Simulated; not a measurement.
# BGeN (triplet): one geometry, many settings at a displaced geometry (v1)

Aim: run BGeN (triplet) at one geometry under a spread of methods and options, and see what each costs and gives.

Program: an electronic-structure code, Gaussian basis. Level of theory: the settings change from run to run. These are calculated values, not measurements.

29 further runs of the same task are left out: 8 for a known fault of the program, 9 that didn't finish, 12 set aside as unsound or not needed. Runs told in other sessions of the task aren't counted.

**1. What is computed**

The geometry is a PBE0/def2-TZVP stationary point (not a proven minimum) with its atoms shifted at random (size 0.040 Å). No spin-orbit coupling is included. The filled d shell of Ge may be among the frozen orbitals whatever the setting's name suggests.

3 atoms, charge 0, spin multiplicity 3.

Atoms are counted from 1 here; the program's logs count them from 0.

Bond lengths: B1–N2 1.256 Å, N2–Ge3 1.759 Å. Angles: B1–N2–Ge3 176.9°.

As a file:

```xyz
3

B    -0.01543   -0.00901   -1.42296
N    -0.01627   -0.02515   -0.16721
Ge    0.03170    0.03416    1.59017
```

**2. MP2 on UHF/STO-3G**

The input, in.yaml:

```yaml
crystal:
  periodic: [false, false, false]
  atoms:
    - {symbol: B, position_ang: [-0.015433, -0.009008, -1.422960]}
    - {symbol: N, position_ang: [-0.016266, -0.025151, -0.167213]}
    - {symbol: Ge, position_ang: [0.031698, 0.034159, 1.590173]}
basis:
  gaussian: {orbitals: STO-3G}
magnetization: {spin_polarized: true, initial_magnetization: 2}
correlation: {method: mp2, electrons: outside_noble_gas}
```

Command:

```bash
$ dft run in.yaml --threads 1 --pin off --events-out ev --progress --plain --max-ram 2393MiB
```

The program printed:

```text
Functional definition: HF
  name "HF"
  cite "Fock, Z. Phys. 61, 126 (1930) doi:10.1007/BF01340294"
  parent pbe
  exchange = exact_x
  correlation = 0
307 factors; integrals over basis functions are off by at most 5.5e-5 eV
mean field evaluation 1: about -57951.0247 eV, gradient 1.5e1 eV
mean field evaluation 2: about -57951.0606 eV, gradient 1.5e1 eV
mean field evaluation 4: about -57953.4019 eV, gradient 3.9e0 eV
mean field evaluation 8: about -57954.1091 eV, gradient 3.1e-1 eV
mean field evaluation 16: about -57954.1067 eV, gradient 1.6e-5 eV
mean field evaluation 32: about -57952.6182 eV, gradient 2.8e0 eV
mean field evaluation 64: about -57954.1063 eV, gradient 2.1e-2 eV
mean field evaluation 96: about -57954.1054 eV, gradient 1.3e-2 eV
mean field evaluation 128: about -57954.1061 eV, gradient 1.3e-1 eV
mean field evaluation 160: about -57954.0816 eV, gradient 1.4e0 eV
mean field evaluation 192: about -57954.1066 eV, gradient 8.2e-3 eV
mean field -57954.10668929 eV, -2129.7741381271 hartree, gradient 1.4e-6 eV, S^2 2.217639; 11 other end points of the search recorded, 0 dependent functions left out
16 core orbitals not correlated, not the lowest: weight in the atoms' cores, before any rotation towards them, 0.537 or more for the frozen orbitals, at most 0.464 for the correlated occupied ones
reference -57954.10668929 eV, -2129.7741381271 hartree; 7, 5 occupied and 5, 7 virtual orbitals, 307 factors
second order -3.02083085 eV of doubles, -0.00000000 eV of singles
Total energy: -57957.12752014 eV, -2129.8851516131 hartree
```

Wall time 3.9 s (1 thread of Arm Neoverse N1, shared host).

From the report: ⟨S²⟩ of the determinant 2.218 (pure triplet: 2.00).

**3. BCCD(T) on UHF/cc-pVDZ**

Edit in.yaml of step 2 so:

```diff
@@ -7,4 +7,5 @@
 basis:
-  gaussian: {orbitals: STO-3G}
+  gaussian: {orbitals: cc-pVDZ}
 magnetization: {spin_polarized: true, initial_magnetization: 2}
-correlation: {method: mp2, electrons: outside_noble_gas}
+hamiltonian: {pseudopotentials: {relativity: none}}
+correlation: {method: bccd_t, electrons: outside_noble_gas}
```

The command is unchanged.

The program printed:

```text
Functional definition: HF
  name "HF"
  cite "Fock, Z. Phys. 61, 126 (1930) doi:10.1007/BF01340294"
  parent pbe
  exchange = exact_x
  correlation = 0
598 factors; integrals over basis functions are off by at most 1.2e-3 eV
mean field evaluation 1: about -58620.1462 eV, gradient 2.5e1 eV
mean field evaluation 2: about -58620.2482 eV, gradient 2.5e1 eV
mean field evaluation 4: about -58623.9346 eV, gradient 3.9e0 eV
mean field evaluation 8: about -58624.4029 eV, gradient 5.0e-1 eV
mean field evaluation 16: about -58624.4333 eV, gradient 3.4e-5 eV
mean field evaluation 32: about -58623.8024 eV, gradient 3.9e0 eV
mean field evaluation 64: about -58624.4333 eV, gradient 4.9e-4 eV
mean field evaluation 96: about -58621.6118 eV, gradient 2.6e-3 eV
mean field evaluation 128: about -58624.4325 eV, gradient 2.4e-2 eV
mean field evaluation 160: about -58621.6540 eV, gradient 4.3e-1 eV
mean field evaluation 192: about -58616.4508 eV, gradient 2.4e1 eV
mean field evaluation 224: about -58624.4333 eV, gradient 2.6e-2 eV
mean field evaluation 256: about -58620.3736 eV, gradient 1.3e1 eV
mean field evaluation 288: about -58624.4331 eV, gradient 7.4e-3 eV
mean field evaluation 320: about -58621.8696 eV, gradient 1.9e-2 eV
mean field evaluation 352: about -58621.8686 eV, gradient 5.3e-4 eV
mean field evaluation 384: about -58624.4316 eV, gradient 9.2e-2 eV
mean field evaluation 416: about -58621.6114 eV, gradient 1.9e-3 eV
mean field evaluation 448: about -58619.9048 eV, gradient 6.2e-3 eV
mean field evaluation 480: about -58620.2611 eV, gradient 5.8e0 eV
mean field evaluation 512: about -58621.8697 eV, gradient 2.7e-2 eV
mean field evaluation 544: about -58621.8686 eV, gradient 3.8e-3 eV
mean field evaluation 576: about -58621.4147 eV, gradient 4.5e0 eV
mean field evaluation 608: about -58624.4321 eV, gradient 5.6e-3 eV
mean field evaluation 640: about -58619.9065 eV, gradient 5.9e-4 eV
mean field evaluation 672: about -58619.9048 eV, gradient 7.4e-4 eV
mean field evaluation 704: about -58619.7437 eV, gradient 9.2e-2 eV
mean field evaluation 736: about -58617.0371 eV, gradient 2.3e1 eV
mean field evaluation 768: about -58621.8543 eV, gradient 8.1e-1 eV
mean field evaluation 800: about -58621.6114 eV, gradient 3.7e-3 eV
mean field evaluation 832: about -58621.6118 eV, gradient 8.8e-3 eV
mean field evaluation 864: about -58619.9065 eV, gradient 8.9e-4 eV
mean field evaluation 896: about -58619.7490 eV, gradient 4.4e-1 eV
mean field evaluation 928: about -58623.8909 eV, gradient 3.6e0 eV
mean field evaluation 960: about -58624.4321 eV, gradient 2.9e-3 eV
mean field evaluation 992: about -58621.6114 eV, gradient 1.1e-2 eV
mean field evaluation 1024: about -58621.8703 eV, gradient 1.3e-1 eV
mean field evaluation 1056: about -58620.8928 eV, gradient 3.0e0 eV
mean field evaluation 1088: about -58624.4321 eV, gradient 3.0e-3 eV
mean field evaluation 1120: about -58621.8697 eV, gradient 2.4e-3 eV
mean field evaluation 1152: about -58621.8686 eV, gradient 5.6e-2 eV
mean field evaluation 1184: about -58621.6114 eV, gradient 1.5e-3 eV
mean field evaluation 1216: about -58622.0835 eV, gradient 2.9e0 eV
mean field evaluation 1248: about -58619.9048 eV, gradient 1.4e-2 eV
mean field -58624.43330132 eV, -2154.4081867553 hartree, gradient 1.8e-10 eV, S^2 2.122955; 16 other end points of the search recorded, 0 dependent functions left out
determinant -58624.43330132 eV, -2154.4081867553 hartree, with singles and doubles -58632.11658017 eV, -2154.6905420452 hartree
determinant -58624.43209848 eV, -2154.4081425517 hartree, with singles and doubles -58632.11546037 eV, -2154.6905008933 hartree
determinant -58621.86971444 eV, -2154.3139766751 hartree, with singles and doubles -58629.12648140 eV, -2154.5806579420 hartree
determinant -58621.86859387 eV, -2154.3139354952 hartree, with singles and doubles -58629.12572481 eV, -2154.5806301382 hartree
determinant -58621.68442932 eV, -2154.3071675727 hartree, with singles and doubles -58628.82717331 eV, -2154.5696585726 hartree
determinant -58621.61184852 eV, -2154.3045002776 hartree, with singles and doubles -58628.90847771 eV, -2154.5726464543 hartree
determinant -58621.61141337 eV, -2154.3044842860 hartree, with singles and doubles -58628.90874639 eV, -2154.5726563281 hartree
determinant -58624.43330132 eV, -2154.4081867553 hartree, with singles and doubles -58632.11947310 eV, -2154.6906483585 hartree
determinant -58624.43209848 eV, -2154.4081425517 hartree, with singles and doubles -58632.11835053 eV, -2154.6906071047 hartree
16 core orbitals not correlated: weight in the atoms' cores, before any rotation towards them, 0.997 or more for the frozen orbitals, at most 0.003 for the correlated occupied ones
reference -58624.43330132 eV, -2154.4081867553 hartree; 7, 5 occupied and 32, 34 virtual orbitals, 598 factors
second order -7.07308645 eV of doubles, -0.00000000 eV of singles
cycle   1  -7.64676430 eV  change    3.9e-2 eV  update   1.3e-2
cycle   2  -7.65746949 eV  change   -1.1e-2 eV  update   4.9e-3
cycle   3  -7.65600456 eV  change    1.5e-3 eV  update   3.2e-3
cycle   4  -7.65259609 eV  change    3.4e-3 eV  update   1.7e-3
cycle   5  -7.65401318 eV  change   -1.4e-3 eV  update   7.7e-4
cycle   6  -7.65414652 eV  change   -1.3e-4 eV  update   3.4e-4
cycle   7  -7.65416858 eV  change   -2.2e-5 eV  update   1.6e-4
cycle   8  -7.65419680 eV  change   -2.8e-5 eV  update   8.0e-5
cycle   9  -7.65420825 eV  change   -1.1e-5 eV  update   3.2e-5
cycle  10  -7.65420500 eV  change    3.2e-6 eV  update   1.2e-5
perturbative correction -0.37308319 eV, -0.0137105542 hartree
Total energy: -58632.46058951 eV, -2154.7031841552 hartree
```

Wall time 46 s (1 thread of Arm Neoverse N1, shared host).

From the report: ⟨S²⟩ of the determinant 2.123 (pure triplet: 2.00); correlation -8.0273 eV; largest double amplitude 0.06.

**4. FCI/STO-3G**

The input, in.yaml:

```yaml
crystal:
  periodic: [false, false, false]
  atoms:
    - {symbol: B, position_ang: [-0.015433, -0.009008, -1.422960]}
    - {symbol: N, position_ang: [-0.016266, -0.025151, -0.167213]}
    - {symbol: Ge, position_ang: [0.031698, 0.034159, 1.590173]}
basis:
  gaussian: {orbitals: STO-3G}
magnetization: {spin_polarized: false, initial_magnetization: 2}
hamiltonian: {pseudopotentials: {relativity: none}}
correlation: {method: fci, electrons: outside_noble_gas}
output: {forces: true}
```

Same command.

The program printed:

```text
Functional definition: HF
  name "HF"
  cite "Fock, Z. Phys. 61, 126 (1930) doi:10.1007/BF01340294"
  parent pbe
  exchange = exact_x
  correlation = 0
389 factors; integrals over basis functions are off by at most 3.6e-8 eV
mean field evaluation 1: about -57951.1564 eV, gradient 1.9e1 eV
mean field evaluation 2: about -57951.1953 eV, gradient 1.9e1 eV
mean field evaluation 4: about -57953.5317 eV, gradient 3.8e0 eV
mean field evaluation 8: about -57953.6601 eV, gradient 1.2e-4 eV
mean field evaluation 16: about -57950.7236 eV, gradient 5.2e0 eV
mean field evaluation 32: about -57953.6476 eV, gradient 1.5e0 eV
mean field evaluation 64: about -57953.6576 eV, gradient 5.6e-3 eV
mean field evaluation 96: about -57953.6581 eV, gradient 5.4e-3 eV
mean field evaluation 128: about -57953.6582 eV, gradient 5.6e-4 eV
mean field -57953.65816054 eV, -2129.7576549996 hartree, gradient 2.9e-6 eV, S^2 2.000000; 7 other end points of the search recorded, 0 dependent functions left out
mean field evaluation 160: about -57954.1069 eV, gradient 2.1e-3 eV
mean field evaluation 192: about -57954.1032 eV, gradient 2.4e-1 eV
mean field evaluation 224: about -57954.1064 eV, gradient 6.8e-4 eV
determinant -57953.65816054 eV, -2129.7576549996 hartree, with singles and doubles -57957.78872348 eV, -2129.9094503878 hartree
determinant -57953.65695691 eV, -2129.7576107669 hartree, with singles and doubles -57957.78718922 eV, -2129.9093940048 hartree
determinant -57953.65816054 eV, -2129.7576549996 hartree, with singles and doubles -57957.79062402 eV, -2129.9095202312 hartree
determinant -57953.65695691 eV, -2129.7576107669 hartree, with singles and doubles -57957.78909575 eV, -2129.9094640684 hartree
16 core orbitals not correlated, not the lowest: weight in the atoms' cores, before any rotation towards them, 0.655 or more for the frozen orbitals, at most 0.330 for the correlated occupied ones
reference -57953.65816054 eV, -2129.7576549996 hartree; 7, 5 occupied and 5, 7 virtual orbitals, 389 factors
state -57957.99376003 eV, -2129.9169853421 hartree
the calculation of the forces begins
Total energy: -57957.99376003 eV, -2129.9169853421 hartree
Atom 0 at    -0.015433    -0.009008    -1.422960 Å, force    -0.014546    -0.007699    -1.408619 eV/Å
Atom 1 at    -0.016266    -0.025151    -0.167213 Å, force     0.066886     0.077182     2.921018 eV/Å
Atom 2 at     0.031698     0.034159     1.590173 Å, force    -0.052340    -0.069483    -1.512399 eV/Å
Dipole moment:     0.004239     0.006304     0.064900 e Å
```

Wall time 15 s (1 thread of Arm Neoverse N1, shared host).

From the report: 426,888 determinants, symmetry A''.

**5. HF (ROHF)/cc-pVDZ**

The input, in.yaml:

```yaml
crystal:
  periodic: [false, false, false]
  atoms:
    - {symbol: B, position_ang: [-0.015433, -0.009008, -1.422960]}
    - {symbol: N, position_ang: [-0.016266, -0.025151, -0.167213]}
    - {symbol: Ge, position_ang: [0.031698, 0.034159, 1.590173]}
basis:
  gaussian: {orbitals: cc-pVDZ}
magnetization: {spin_polarized: false, initial_magnetization: 2}
hamiltonian: {xc: hf}
output: {forces: true, orbitals: {seedname: orbitals}}
```

The command is unchanged.

The program printed:

```text
Functional definition: HF
  name "HF"
  cite "Fock, Z. Phys. 61, 126 (1930) doi:10.1007/BF01340294"
  parent pbe
  exchange = exact_x
  correlation = 0
598 factors; integrals over basis functions are off by at most 1.2e-3 eV
mean field evaluation 1: about -58620.1990 eV, gradient 3.3e1 eV
mean field evaluation 2: about -58620.2985 eV, gradient 3.3e1 eV
mean field evaluation 4: about -58623.9549 eV, gradient 4.8e0 eV
mean field evaluation 8: about -58624.1374 eV, gradient 5.0e-1 eV
mean field evaluation 16: about -58624.1388 eV, gradient 8.6e-5 eV
mean field evaluation 32: about -58618.6693 eV, gradient 2.9e1 eV
mean field evaluation 64: about -58624.1380 eV, gradient 9.7e-3 eV
mean field evaluation 96: about -58624.1285 eV, gradient 8.3e-1 eV
mean field evaluation 128: about -58619.7806 eV, gradient 5.4e0 eV
mean field evaluation 160: about -58624.1366 eV, gradient 5.0e-1 eV
mean field evaluation 192: about -58624.1335 eV, gradient 8.5e-1 eV
mean field evaluation 224: about -58606.6600 eV, gradient 2.7e1 eV
mean field -58624.13884964 eV, -2154.3973658557 hartree, gradient 1.9e-10 eV, S^2 2.000000; 3 other end points of the search recorded, 0 dependent functions left out
the calculation of the forces begins
reference -58624.13884964 eV, -2154.3973658557 hartree; 23, 21 occupied and 32, 34 virtual orbitals, 598 factors
Total energy: -58624.13884964 eV, -2154.3973658557 hartree
Atom 0 at    -0.015433    -0.009008    -1.422960 Å, force    -0.012565    -0.024352     0.289928 eV/Å
Atom 1 at    -0.016266    -0.025151    -0.167213 Å, force    -0.023892    -0.016922    -1.949591 eV/Å
Atom 2 at     0.031698     0.034159     1.590173 Å, force     0.036456     0.041274     1.659663 eV/Å
Dipole moment:     0.002811     0.007841    -0.268533 e Å
```

Wall time 7 s (1 thread of Arm Neoverse N1, shared host).

**6. CASSCF(2,4)/cc-pVDZ**

Edit in.yaml of step 5 so:

```diff
@@ -9,3 +9,3 @@
 magnetization: {spin_polarized: false, initial_magnetization: 2}
-hamiltonian: {xc: hf}
-output: {forces: true, orbitals: {seedname: orbitals}}
+correlation: {active_space: {window: {electrons: 2, orbitals: 4}}}
+output: {forces: true}
```

The command is unchanged.

The program printed:

```text
Functional definition: HF
  name "HF"
  cite "Fock, Z. Phys. 61, 126 (1930) doi:10.1007/BF01340294"
  parent pbe
  exchange = exact_x
  correlation = 0
598 factors; integrals over basis functions are off by at most 1.2e-3 eV
mean field evaluation 1: about -58620.1990 eV, gradient 3.3e1 eV
mean field evaluation 2: about -58620.2985 eV, gradient 3.3e1 eV
mean field evaluation 4: about -58623.9549 eV, gradient 4.8e0 eV
mean field evaluation 8: about -58624.1374 eV, gradient 5.0e-1 eV
mean field evaluation 16: about -58624.1388 eV, gradient 8.6e-5 eV
mean field evaluation 32: about -58624.1309 eV, gradient 7.3e-1 eV
mean field evaluation 64: about -58621.6620 eV, gradient 1.3e-1 eV
mean field evaluation 96: about -58621.6703 eV, gradient 2.4e-6 eV
mean field evaluation 128: about -58624.1386 eV, gradient 7.4e-3 eV
mean field evaluation 160: about -58624.1384 eV, gradient 2.6e-2 eV
mean field evaluation 192: about -58620.2980 eV, gradient 3.3e1 eV
mean field evaluation 224: about -58624.1386 eV, gradient 1.3e-3 eV
mean field evaluation 256: about -58624.1388 eV, gradient 1.8e-5 eV
mean field -58624.13884964 eV, -2154.3973658557 hartree, gradient 8.2e-11 eV, S^2 2.000000; 12 other end points of the search recorded, 0 dependent functions left out
reference -58624.13884964 eV, -2154.3973658557 hartree; 23, 21 occupied and 32, 34 virtual orbitals, 598 factors
state -58624.16026268 eV, -2154.3981527706 hartree
the calculation of the forces begins
Total energy: -58624.16026268 eV, -2154.3981527706 hartree
Atom 0 at    -0.015433    -0.009008    -1.422960 Å, force    -0.012554    -0.023444     0.214212 eV/Å
Atom 1 at    -0.016266    -0.025151    -0.167213 Å, force    -0.021669    -0.015056    -1.793065 eV/Å
Atom 2 at     0.031698     0.034159     1.590173 Å, force     0.034223     0.038500     1.578853 eV/Å
Dipole moment:     0.002964     0.007987    -0.259311 e Å
```

It took 42 s on 1 thread of Arm Neoverse N1, shared host.

From the report: 16 determinants; active occupations 1.00, 1.00, 0.00, 0.00.

(Continued in part 2 of 2.)
